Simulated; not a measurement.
**Cu(NCMe)(OH) (C₂H₄CuNO): trial inputs and their diagnosis**

Aim: try 2 inputs for Cu(NCMe)(OH) (C₂H₄CuNO) as typed, read how each ends, and find what has to change.

Method: the settings change from run to run; program: unnamed code, Gaussian basis.

## Step 1: The molecule

An earlier r2SCAN-D4/def2-SVP relaxation fixed the geometry.

9 atoms, charge 0, spin multiplicity 1.

Atoms are counted from 1 here; the program's logs count them from 0.

Bond lengths: Cu1–N2 1.786 Å, Cu1–O8 1.763 Å, N2–C3 1.167 Å, C3–C4 1.446 Å, C4–H5 1.101 Å, C4–H6 1.101 Å, C4–H7 1.101 Å, O8–H9 0.966 Å. Angles: N2–Cu1–O8 177.2°, Cu1–N2–C3 179.6°, N2–C3–C4 180.0°, C3–C4–H5 110.1°, C3–C4–H6 110.5°, C3–C4–H7 110.4°, H5–C4–H6 108.5°, H5–C4–H7 108.5°, H6–C4–H7 108.6°, Cu1–O8–H9 111.4°.

## Step 2: Input 1

The input, in.yaml:

```yaml
crystal:
  periodic: [false, false, false]
  atoms:
    - {symbol: Cu, position_ang: [-0.015071, 0.061021, -2.175323]}
    - {symbol: N, position_ang: [-0.032765, 0.078126, -0.389573]}
    - {symbol: C, position_ang: [-0.040704, 0.080996, 0.777694]}
    - {symbol: C, position_ang: [-0.050925, 0.084119, 2.224061]}
    - {symbol: H, position_ang: [-0.587512, 0.970308, 2.597239]}
    - {symbol: H, position_ang: [0.977613, 0.105974, 2.617423]}
    - {symbol: H, position_ang: [-0.554813, -0.817173, 2.607121]}
    - {symbol: O, position_ang: [-0.032935, 0.121051, -3.937590]}
    - {symbol: H, position_ang: [0.337112, -0.684422, -4.321041]}
basis:
  gaussian: {orbitals: def2-SVPD, final_grid: {core_spheres: 5, valence_spheres: 4, degree: 11}}
total_charge: 3
magnetization: {spin_polarized: true, initial_magnetization: 1}
hamiltonian: {xc: {name: revPBE}, dispersion: d3bjatm}
scf: {omitted_lower_state_checks: [starts]}
output: {forces: true}
```

Command:

```sh
dft run in.yaml --threads 4 --pin off --events-out ev --progress --plain --max-ram 3916MiB
```

What it wrote, cut to the lines that bear on the results:

```text
Functional definition: revPBE
  name "revPBE"
  cite "Zhang & Yang, Phys. Rev. Lett. 80, 890 (1998) doi:10.1103/PhysRevLett.80.890"
  cite "Perdew, Burke & Ernzerhof, Phys. Rev. Lett. 77, 3865 (1996) doi:10.1103/PhysRevLett.77.3865"
[...]
1354 factors; their error is unknown
[...]
mean field -50257.65677109 eV, -1846.9348204744 hartree, gradient 7.7e-6 eV, S^2 1.744455; 0 other end points of the search recorded, 0 dependent functions left out
[...]
reference -50257.65687218 eV, -1846.9348241892 hartree; 29, 28 occupied and 120, 121 virtual orbitals, 1354 factors
Total energy: -50258.02766284 eV, -1846.9484504946 hartree
Atom 0 at    -0.015071     0.061021    -2.175323 Å, force    -0.076599     0.203270    -0.674415 eV/Å
Atom 1 at    -0.032765     0.078126    -0.389573 Å, force    -0.013084     0.012839    -1.389151 eV/Å
Atom 2 at    -0.040704     0.080996     0.777694 Å, force    -0.023330     0.110772     5.215093 eV/Å
Atom 3 at    -0.050925     0.084119     2.224061 Å, force     1.044720    -2.268503    -3.759860 eV/Å
Atom 4 at    -0.587512     0.970308     2.597239 Å, force    -1.059772     1.969245     1.589382 eV/Å
Atom 5 at     0.977613     0.105974     2.617423 Å, force     1.351184     1.012372     0.631091 eV/Å
Atom 6 at    -0.554813    -0.817173     2.607121 Å, force    -1.375982    -0.689501     0.460677 eV/Å
Atom 7 at    -0.032935     0.121051    -3.937590 Å, force    -0.784552     1.679883     0.138287 eV/Å
Atom 8 at     0.337112    -0.684422    -4.321041 Å, force     0.937415    -2.030378    -2.211103 eV/Å
Dipole moment:     0.114634    -0.269860     1.641195 e Å
Checks for a lower state left out: starts
```

Run time: 2.3 s. Hardware: 4 threads of Intel Xeon 6975P-C, shared host.

What is wrong: It ended without an error, which proves nothing about the input. The charge is far from anything that the molecule holds. The typed spin has to follow the charge. It asks for charge +3; the species has 0. Its energy belongs to another ion. Cure: type the charge that the molecule really has.

## Step 3: Input 2

The input, in.yaml:

```yaml
crystal:
  periodic: [false, false, false]
  atoms:
    - {symbol: Cu, position_ang: [-0.015824, 0.064072, -2.284089]}
    - {symbol: N, position_ang: [-0.034403, 0.082032, -0.409051]}
    - {symbol: C, position_ang: [-0.042739, 0.085046, 0.816578]}
    - {symbol: C, position_ang: [-0.053472, 0.088325, 2.335264]}
    - {symbol: H, position_ang: [-0.616887, 1.018823, 2.727101]}
    - {symbol: H, position_ang: [1.026493, 0.111272, 2.748294]}
    - {symbol: H, position_ang: [-0.582554, -0.858031, 2.737477]}
    - {symbol: O, position_ang: [-0.034582, 0.127103, -4.134470]}
    - {symbol: H, position_ang: [0.353967, -0.718643, -4.537093]}
basis:
  gaussian: {orbitals: def2-mTZVPP, fitting: {mean_field: def2-universal-jkfit}}
magnetization: {spin_polarized: true, initial_magnetization: 1}
hamiltonian: {xc: {name: HF}}
correlation: {method: ccsd}
scf: {lower_state_search: full}
```

The command is unchanged.

What it wrote:

```text
Error: a molecule whose nuclei and cores have a total charge of 60 cannot have a net charge of 0 together with 1 unpaired electrons
```

Wall time 0.05 s (4 threads of Intel Xeon 6975P-C, shared host).

Diagnosis: Refused before any calculation. The number of unpaired electrons doesn't fit the electron count. Its coordinates are also moved off the relaxed structure (shortest distance 1.01 Å, against 0.97 Å), and have to be restored too. Fix: make charge and initial_magnetization agree: an even electron count takes an even number of unpaired electrons.

## Step 4: How the tries ended

```tsv
input	level	ended	cause	time
1	revPBE/def2-SVPD	converged	the charge is far from anything that the molecule holds	2.3 s
2	CCSD/def2-mTZVPP	refused	the number of unpaired electrons doesn't fit the electron count	0.05 s
```

**Reading.** 1 converged, 1 refused. A refusal costs next to no computing time. The dangerous case is the input that converges on a wrong geometry, charge, spin, basis or grid: often only a look at the input shows it.
